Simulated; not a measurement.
# Cl₂ on a SiC(100) slab cut from the P6_3mc phase: a line through a two-coordinate scan, part 2 of 2

How does the energy of Cl₂ on a SiC(100) slab cut from the P6_3mc phase (16 atoms of substrate and one adsorbate in a 2 × 1 cell) vary with distance Cl17-Cl18, at height of the Cl2 axis above the plane of C15 = 2.08 Å?

DFT PBE, scalar-relativistic, plane waves, PAW.

## 10. Variant: mp_grid.grid [3, 3, 1], n_extra_bands 32, ecutwfc left out

File input.yaml:

```yaml
crystal:
  lattice:
    - [6.1840294415, 0.0, 0.0]
    - [0.0, 5.0738209075, 0.0]
    - [0.0, 0.0, 21.4686852809]
  atoms:
    - { symbol: Si, position: [0.0, 0.9954360492, 0.1863178834] }
    - { symbol: Si, position: [0.5, 0.9954360492, 0.1863178834] }
    - { symbol: C, position: [0.0, 0.6195639508, 0.1863178834] }
    - { symbol: C, position: [0.5, 0.6195639508, 0.1863178834] }
    - { symbol: Si, position: [0.25, 0.4954360492, 0.2278941492] }
    - { symbol: Si, position: [0.75, 0.4954360492, 0.2278941492] }
    - { symbol: C, position: [0.25, 0.1195639508, 0.2278941492] }
    - { symbol: C, position: [0.75, 0.1195639508, 0.2278941492] }
    - { symbol: Si, position: [0.25, 0.9936728878, 0.3150105301] }
    - { symbol: Si, position: [0.75, 0.9936728878, 0.3150105301] }
    - { symbol: C, position: [0.25, 0.6250368238, 0.3153399377] }
    - { symbol: C, position: [0.75, 0.6250368238, 0.3153399377] }
    - { symbol: Si, position: [0.0, 0.4650509809, 0.3404703165] }
    - { symbol: Si, position: [0.5, 0.4650509809, 0.3404703165] }
    - { symbol: C, position: [0.0, 0.1238203066, 0.3478874082] }
    - { symbol: C, position: [0.5, 0.1238203066, 0.3478874082] }
    - { symbol: Cl, position: [0.5, -0.1906369888, 0.4447727076] }
    - { symbol: Cl, position: [0.5, 0.438277602, 0.4447727076] }
kpoints:
  mp_grid: { grid: [3, 3, 1] }
hamiltonian:
  xc: pbe
  pseudopotentials: { kind: paw, paw: { folder: soft_1 } }
scf:
  occupations: { method: gaussian, width: 0.05 }
  n_extra_bands: 32
output:
  forces: true
  eigenvalues: true
efield:
  axis: 3
  dipole_correction: true
  ramp_width: 0.04
```

On the command line:

```bash
$ dft run input.yaml --threads 1 --pin off --max-ram 3072MiB --backend cpu --events-out ev --progress --plain --runs-dir out
```

What it wrote:

```text
Warning: RAYON_NUM_THREADS=1 ignored (pool sized by the plan → 1); use --threads N
scf.n_extra_bands = 32 over 39 filled bands (N_el = 78.0): the run solves 71 bands
Engine: dft, x86_64-unknown-linux-gnu
Pseudopotentials: kind: paw
Pseudopotential: Si, paw, valence charge 4, recommended cutoff 420 eV (normal), <dir>
Pseudopotential: C, paw, valence charge 4, recommended cutoff 420 eV (normal), <dir>
Pseudopotential: Cl, paw, valence charge 7, recommended cutoff 420 eV (normal), <dir>
Functional definition: PBE
  parameter kappa = 0.804
  parameter beta = 0.06672455060314922
  exchange = pbe_x(kappa = kappa, mu = beta*pi^2/3)
  correlation = pbe_c(beta = beta)
Crystal: 18 atoms, lattice volume = 673.616 Å³
Basis set: ecut = 420 eV, 13239 PW (Γ), exchange–correlation on 90×72×288 points (8 copies of the dense FFT grid, shifted against one another)
Bands: 71, of which v1, the nominal top of the filled ones, is band 39 counted from 1 (38 counted from 0)
Symmetry: 2 space group operations
Space group: Pm (ITA 6), of the structure as read, at distance tolerance 8.8e-5 Å
k-points: 4 of 9 (time reversal used)
Non-local potential: Si, projectors of the file, l = 0: 2, l = 1: 2, l = 2: 1
Non-local potential: C, projectors of the file, l = 0: 2, l = 1: 2, l = 2: 1
Non-local potential: Cl, projectors of the file, l = 0: 2, l = 1: 2, l = 2: 1
PAW form: soft (Blöchl's): semilocal exchange-correlation on the pseudo side does not see the compensation charge
PAW one-centre angular grid: Si, 110 points (default); XC on 64 Gauss nodes
PAW one-centre angular grid: C, 110 points (default); XC on 64 Gauss nodes
PAW one-centre angular grid: Cl, 110 points (default); XC on 64 Gauss nodes
Initial density: superposition of atomic densities (neutral atoms: chi_scale 0, normalization atom)
Initial wavefunctions: pseudopotential atomic-orbital guess
Functional: x = pbe(κ = 0.804, μ = 0.2195149727645171), c = pbe(β = 0.06672455060314922)
SCF iter   1: F=—  HF=-9264.697118 eV  |F-HF|=—  |Δ(HF+E_count)|=         —  Δρ=8.13e-2  dr2=7.08e1  ethr=3.10e-3  p=-0.000 e·Å  D=-1.49e-7 V/Å  ΔV_dip=0.00 eV  dr2_dipole=4.81e-2  V_vac-E_F(+/−)=7.10/7.10 eV  ⟨swp⟩=8.2  Hψ=1796  notcnv=0  defer=52
efield: sawtooth ramp at fractional position 0.7955 (placed from the atoms, in the widest stretch of the axis that holds none; the zero of the levels goes with the place), width 0.0400; the density the first Hamiltonian is built on has a dipole p = -0.000 e·Å; the dipole correction subtracts the counter field D = -1.49e-7 V/Å, which shifts the + side's vacuum level by +0.00 eV against the − side's; the planar-averaged density in the ramp window peaks in size at 2.7e-7 e/Å³
preconditioner: auto → Resta (q_TF=auto, 1.905 Å⁻¹)  ε∞=1.9  [insulator: Δε(μ)=1.399 eV  Ē_g=13.304 eV  σ=0.050 eV  W_gap=1.00  n_scr=80 (ndim 8)  ℏωp=12.6 eV  f_vac=0.592  D(μ)=0.00/eV (n_scr^D=0)  ε∞_Penn≈1.9  vacuum switching on, ρ_ref=1.3e-2 e/Å³]
SCF iter   2: F=—  HF=-9247.246723 eV  |F-HF|=—  |Δ(HF+E_count)|=    1.75e1  Δρ=3.82e-2  dr2=1.52e1  ethr=3.10e-3  p=0.182 e·Å  D=4.90e-2 V/Å  ΔV_dip=-1.05 eV  dr2_dipole=4.94e-3  V_vac-E_F(+/−)=3.52/4.57 eV  ⟨swp⟩=4.0  Hψ=666  notcnv=0  defer=108
preconditioner: auto → LDOS  [insulator: Δε(μ)=0.166 eV  Ē_g=11.732 eV  σ=0.050 eV  W_gap=0.98  n_scr=80 (ndim 8)  ℏωp=12.5 eV  f_vac=0.600  D(μ)=0.45/eV (n_scr^D=2)  ε∞_Penn≈2.1  β→1.0]
SCF iter   3: F=—  HF=-9245.250838 eV  |F-HF|=—  |Δ(HF+E_count)|=    2.00e0  Δρ=1.08e-2  dr2=1.78e0  ethr=3.10e-3  p=0.071 e·Å  D=1.90e-2 V/Å  ΔV_dip=-0.41 eV  dr2_dipole=2.70e-2  V_vac-E_F(+/−)=4.88/5.28 eV  ⟨swp⟩=3.8  Hψ=518  notcnv=0  defer=102
SCF iter   4: F=—  HF=-9245.121609 eV  |F-HF|=—  |Δ(HF+E_count)|=   1.29e-1  Δρ=5.96e-3  dr2=1.40e0  ethr=2.28e-3  p=0.239 e·Å  D=6.43e-2 V/Å  ΔV_dip=-1.38 eV  dr2_dipole=2.81e-1  V_vac-E_F(+/−)=3.60/4.98 eV  ⟨swp⟩=3.5  Hψ=482  notcnv=0  defer=109
SCF iter   5: F=—  HF=-9244.926278 eV  |F-HF|=—  |Δ(HF+E_count)|=   1.95e-1  Δρ=2.36e-3  dr2=1.09e-1  ethr=1.80e-3  p=0.128 e·Å  D=3.44e-2 V/Å  ΔV_dip=-0.74 eV  dr2_dipole=4.47e-3  V_vac-E_F(+/−)=4.12/4.86 eV  ⟨swp⟩=2.8  Hψ=316  notcnv=0  defer=105
SCF iter   6: F=—  HF=-9244.906233 eV  |F-HF|=—  |Δ(HF+E_count)|=   2.00e-2  Δρ=7.80e-4  dr2=1.07e-2  ethr=1.40e-4  p=0.117 e·Å  D=3.14e-2 V/Å  ΔV_dip=-0.67 eV  dr2_dipole=1.01e-3  V_vac-E_F(+/−)=4.21/4.89 eV  ⟨swp⟩=3.2  Hψ=390  notcnv=0  defer=103
SCF iter   7: F=—  HF=-9244.904948 eV  |F-HF|=—  |Δ(HF+E_count)|=   1.28e-3  Δρ=2.08e-4  dr2=7.23e-4  ethr=1.37e-5  p=0.112 e·Å  D=3.00e-2 V/Å  ΔV_dip=-0.64 eV  dr2_dipole=1.98e-5  V_vac-E_F(+/−)=4.24/4.88 eV  ⟨swp⟩=2.5  Hψ=329  notcnv=0  defer=103
SCF iter   8: F=—  HF=-9244.904993 eV  |F-HF|=—  |Δ(HF+E_count)|=   4.45e-5  Δρ=7.12e-5  dr2=4.51e-5  ethr=9.26e-7  p=0.110 e·Å  D=2.96e-2 V/Å  ΔV_dip=-0.64 eV  dr2_dipole=2.82e-7  V_vac-E_F(+/−)=4.25/4.89 eV  ⟨swp⟩=2.0  Hψ=276  notcnv=0  defer=103
SCF iter   9: F=—  HF=-9244.904977 eV  |F-HF|=—  |Δ(HF+E_count)|=   1.58e-5  Δρ=2.55e-5  dr2=4.23e-6  ethr=5.78e-8  p=0.110 e·Å  D=2.96e-2 V/Å  ΔV_dip=-0.64 eV  dr2_dipole=9.42e-8  V_vac-E_F(+/−)=4.25/4.89 eV  ⟨swp⟩=2.2  Hψ=465  notcnv=0  defer=103
SCF iter  10: F=—  HF=-9244.904983 eV  |F-HF|=—  |Δ(HF+E_count)|=   6.32e-6  Δρ=8.42e-6  dr2=4.65e-7  ethr=5.42e-9  p=0.110 e·Å  D=2.96e-2 V/Å  ΔV_dip=-0.64 eV  dr2_dipole=2.13e-9  V_vac-E_F(+/−)=4.25/4.89 eV  ⟨swp⟩=2.0  Hψ=304  notcnv=0  defer=103
SCF iter  11: F=-9244.904984 eV  HF=-9244.904984 eV  |F-HF|=9.81e-8  |Δ(HF+E_count)|=   9.05e-7  Δρ=2.16e-6  dr2=3.41e-8  ethr=1.28e-10  p=0.110 e·Å  D=2.96e-2 V/Å  ΔV_dip=-0.64 eV  dr2_dipole=6.33e-11  V_vac-E_F(+/−)=4.25/4.89 eV  ⟨swp⟩=25.2  Hψ=3079  notcnv=0
SCF 1 converged in 11 iterations: F = -9244.904984 eV  dr2 = 3.41e-8
SCF converged after 11 iterations
Free energy (F): -9244.904984 eV
Harris-Foulkes:  -9244.904984 eV  (|F-HF|=9.81e-8)
Internal energy: -9244.904984 eV  (E = F + TS)
E sigma→0 (E₀):  -9244.904984 eV
Fermi energy:    -0.257889 eV
Dipole field:    D = 0.029612 V/Å  (p = 0.110234 e·Å, saw-weighted, corrected)
Work function:   Φ+ = 4.2529 eV   Φ− = 4.8886 eV
Levels:          The Fermi level and band energies are counted from a zero that moves with the ramp; work functions are not
--- Per-component energies (eV) ---
  E_band       = -548.790028
  E_kinetic    = 1352.069814
  E_local      = -31092.349652  (includes V_loc(G=0)·N_el)
  E_nonlocal   = 427.942319
  E_hartree    = 14965.098762
  E_xc         = -1050.611687
  E_vxc        = -1089.122768  (∫ρ·V_xc dr)
  E_paw        = -6208.934630  (= ΣΔE_a)
  E_vpaw       = -78.294572  (= ΣTr[D̂ρ^β])
  E_aug_tail   = 0.000647  (compensation charges beyond the density's cutoff)
  E_efield     = 0.001632  (sawtooth field / dipole correction)
  E_vefield    = 0.771637  (∫n·V_field dr)
  E_ewald      = 12361.877811
  E_smearing   = -0.000000  (= −TS)
  E_closure    = 0.000000  (closes the sum)
  Σ components = -9244.904984   (vs F -9244.904984, Δ=0.00e0)
--- Forces (eV/Å), atoms counted from 1 ---
  atom   1  Si     0.00000000    -2.14479527     2.12958862
  atom   2  Si     0.00000000    -2.25274263     2.20010919
  atom   3  C      0.00000000     1.15075375     1.41411284
  atom   4  C      0.00000000     1.29049037     1.45694889
  atom   5  Si    -0.07936074     0.79259478    -2.58210863
  atom   6  Si     0.07936074     0.79259478    -2.58210863
  atom   7  C      0.07504451     0.26141984    -0.98082353
  atom   8  C     -0.07504451     0.26141984    -0.98082353
  atom   9  Si     0.06609051    -0.18001184    -0.28377884
  atom  10  Si    -0.06609051    -0.18001184    -0.28377884
  atom  11  C      0.04481806    -0.05910416    -0.10773757
  atom  12  C     -0.04481806    -0.05910416    -0.10773757
  atom  13  Si     0.00000000     0.03780209    -0.07248363
  atom  14  Si     0.00000000     0.52738481     0.12161220
  atom  15  C      0.00000000    -0.00205979     0.04644210
  atom  16  C      0.00000000    -1.13931774    -1.04188162
  atom  17  Cl     0.00000000     6.15146875     0.93329677
  atom  18  Cl     0.00000000    -5.24880302     0.72108547
  max |Σ_I F_I| component: 6.63e-5 eV/Å
--- Band table (eV) ---
  k-point 0: bands = ["-20.8632", "-15.9027", "-15.2213", "-13.8888", "-13.4412", "-12.4656", "-12.3454", "-11.5789", "-11.0700", "-10.7696", "-9.2554", "-8.9842", "-8.7962", "-8.1171", "-7.9842", "-7.3008", "-6.9601", "-6.9560", "-6.5773", "-6.3212", "-6.2102", "-5.4368", "-4.9773", "-4.7642", "-4.5995", "-4.2165", "-4.0812", "-3.7534", "-3.1070", "-2.9521", "-2.7490", "-2.5870", "-2.0992", "-2.0910", "-1.7943", "-1.5643", "-1.0830", "-0.7474", "-0.6030", "0.3928", "0.8391", "1.8192", "1.9126", "2.3817", "2.6624", "3.3054", "3.4078", "3.6235", "3.6878", "4.2071", "4.3011", "4.6149", "4.9798", "4.9976", "5.4616", "5.7457", "5.8255", "5.9135", "6.0517", "6.0589", "6.1692", "6.2259", "6.4919", "6.4969", "6.9291", "7.0674", "7.5851", "7.7650", "7.8439", "7.9418", "7.9834"]
  k-point 1: bands = ["-20.8060", "-15.7290", "-15.2820", "-13.9229", "-13.2015", "-13.0624", "-12.0956", "-11.9485", "-11.8827", "-10.8979", "-9.2723", "-8.8356", "-8.4705", "-8.1487", "-7.9332", "-7.6424", "-7.0533", "-6.9363", "-6.7598", "-5.8522", "-4.8873", "-4.5775", "-4.4569", "-4.2628", "-3.9002", "-3.8225", "-3.6013", "-3.5240", "-3.2728", "-3.1928", "-2.8334", "-2.7902", "-2.6723", "-2.2557", "-2.0021", "-1.4608", "-1.2220", "-1.0700", "-0.8984", "-0.0411", "0.2939", "0.9611", "1.3345", "2.6031", "2.8683", "3.1563", "3.4074", "3.8421", "3.9440", "4.1148", "4.5443", "4.7418", "4.8734", "4.9754", "5.0928", "5.4294", "5.6222", "5.8064", "6.0416", "6.0631", "6.1539", "6.4514", "6.4977", "6.7514", "6.8923", "6.9493", "7.0654", "7.2418", "7.2589", "7.3687", "7.5610"]
  k-point 2: bands = ["-20.8626", "-15.5703", "-15.2135", "-14.5420", "-13.5608", "-12.6403", "-12.1389", "-11.6788", "-10.7266", "-10.6324", "-9.0446", "-8.9141", "-8.6925", "-8.2108", "-7.7083", "-7.3679", "-7.1177", "-6.6269", "-6.3670", "-6.1308", "-5.7998", "-5.7127", "-5.2214", "-4.7611", "-4.5451", "-4.3668", "-4.3478", "-3.5745", "-3.2521", "-3.2063", "-3.1289", "-2.9510", "-2.6740", "-2.0951", "-2.0225", "-1.8063", "-1.3682", "-1.0941", "-0.4747", "0.8497", "0.9454", "1.7597", "1.8579", "2.4397", "2.9628", "3.1812", "4.0494", "4.1593", "4.4213", "4.5638", "4.6668", "4.8112", "5.0129", "5.3689", "5.4660", "5.5552", "5.8203", "6.0073", "6.1819", "6.2784", "6.3632", "6.5469", "6.6084", "6.6883", "6.8447", "7.0161", "7.0748", "7.2755", "7.4264", "7.5855", "7.7060"]
  k-point 3: bands = ["-20.8056", "-15.6767", "-14.9977", "-14.0697", "-13.6083", "-12.8952", "-12.7490", "-12.1053", "-11.6175", "-11.0901", "-9.0785", "-8.3131", "-8.0813", "-7.6359", "-7.4338", "-7.0614", "-6.8987", "-6.7837", "-6.1579", "-5.9022", "-5.3796", "-5.1842", "-5.1058", "-4.6791", "-4.3039", "-4.0737", "-4.0186", "-3.8359", "-3.6107", "-3.2299", "-3.1560", "-2.9634", "-2.6256", "-2.5521", "-2.2663", "-1.6380", "-1.2165", "-0.8835", "-0.8584", "0.2143", "0.4013", "0.8775", "1.3659", "2.7326", "3.5155", "3.7496", "4.1354", "4.3495", "4.5742", "4.6936", "4.8213", "4.9893", "5.1823", "5.2693", "5.4220", "5.4970", "5.6725", "5.8184", "5.9941", "6.1447", "6.3591", "6.4733", "6.6637", "6.6917", "6.7691", "6.8822", "6.9801", "7.0708", "7.2353", "7.2820", "7.4252"]
```

It took 14 s on 1 thread of Intel Xeon Platinum 8488C (Sapphire Rapids), shared host; peak memory 0.79 GiB.

```tsv
run	ending	energy change	gap (eV)	force (eV/Å)	cycles	time
step 9	converged	0	0.36	6.18	11	25 s
variant	converged	+1.3 meV/atom	0.43	6.22	11	14 s
```

Changing the k-point mesh and band count moves the energy by +1.3 meV/atom, and the gap on the mesh goes from 0.36 to 0.43 eV and the largest force goes from 6.18 to 6.22 eV/Å. The energy is not variational in the mesh, so the sign tells nothing. The other settings changed steer the path, not the converged energy, so the shift is the mesh's. A gap read on a mesh depends on which points the mesh holds, and a coarse mesh shifts the density too. Cost: 14 s against 25 s.

## 11. Results

What follows sums up all 2 parts.

| distance Cl17-Cl18 (Å) | step | energy (eV) | slope (eV per Å) |
| --- | --- | --- | --- |
| 1.900 | 3 | 2.6 | −7.1 |
| 2.000 | 4 | 1.9 | −6.3 |
| 2.106 | – | 1.3 | −4.5 |
| 2.270 | 5 | 0.7 | −3.1 |
| 2.467 | 6 | 0.23 | −1.8 |
| 2.689 | 7 | 0.0 | −0.2 |
| 2.931 | 8 | 0.18 | 1.7 |
| 3.191 | 9 | 1.0 | 5.6 |

Energies count from the lowest point of the line. Rows without a step come from runs not printed here or follow by symmetry. Slopes come from the forces (and the stress, where the cell changes), not from differences of energies.

```tsv
run	outcome
step 10, run with mp_grid.grid [3, 3, 1], n_extra_bands 32, ecutwfc left out (against step 9)	+1.3 meV/atom; the gap on the mesh goes from 0.36 to 0.43 eV; the largest force goes from 6.18 to 6.22 eV/Å
```

What this shows: The lowest point computed on the line is at 2.689 Å. The highest point computed, at 1.900 Å, lies 2.6 eV above the lowest. This is one cut through a surface in two coordinates; the map's lowest point lies off it. The gap on the mesh closes on part of the grid. The runs have no spin polarisation; an open-shell atom or a torn bond's fragment regains its moment more than about 2.3 Å from its partners, so points where that holds lie too high, by up to some tenths of an eV; an intact closed-shell molecule is not affected. Spin polarisation is off in the runs that give these values; a magnetic solution could lie lower.
